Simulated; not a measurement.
# PdRh: the cost of one run

Program: an electronic-structure code. These are calculated values, not measurements.

1 further run of the same task is left out (it didn't finish).

## (1) The system as given

It takes space group R-3m (No. 166, trigonal). Conventional cell: a = 2.758 Å, b = 2.758 Å, c = 13.486 Å, α = 90.00°, β = 90.00°, γ = 120.00°. Around Pd (site symmetry -3m) lie 6 Rh at 2.75 Å and 6 Pd at 2.76 Å. Around Rh (site symmetry -3m) lie 6 Pd at 2.75 Å and 6 Rh at 2.76 Å.

Coordinates:

```
CELL_PARAMETERS angstrom
1.37921 0.79629 4.49525
-1.37921 0.79629 4.49525
0.00000 -1.59258 4.49525
ATOMIC_POSITIONS crystal
Pd 0.00000 0.00000 0.00000
Rh 0.50000 0.50000 0.50000
```

The structure comes from the Materials Project (structure only).

## (2) Another functional, on a distorted cell: LDA

The change: strain xx, yy, zz, yz, xz, xy = +1.2, +1.2, -0.3, +0.0, +0.0, +0.0 %.

Contents of input.yaml:

```yaml
crystal:
  lattice:
    - [1.3962344857, 0.8061163562, 4.4832886964]
    - [-1.3962344857, 0.8061163562, 4.4832886964]
    - [0.0, -1.6122327123, 4.4832886964]
  atoms:
    - { symbol: Pd, position: [0.0, 0.0, 0.0] }
    - { symbol: Rh, position: [0.5, 0.5, 0.5] }
basis:
  ecutwfc: 420
kpoints:
  mp_grid: { grid: [18, 18, 18] }
hamiltonian:
  xc: lda
scf:
  occupations: { method: gaussian, width: 0.1 }
output:
  forces: true
  stress: true
  eigenvalues: true
```

Command:

```console
$ dft run input.yaml --threads 1 --pin off --max-ram 1331MiB --backend cpu --events-out ev --progress --plain --runs-dir out
```

Q: Estimate wall time and peak memory on 1 thread of an Arm CPU, shared host.

About 30 s, with a peak of 0.54 GiB.
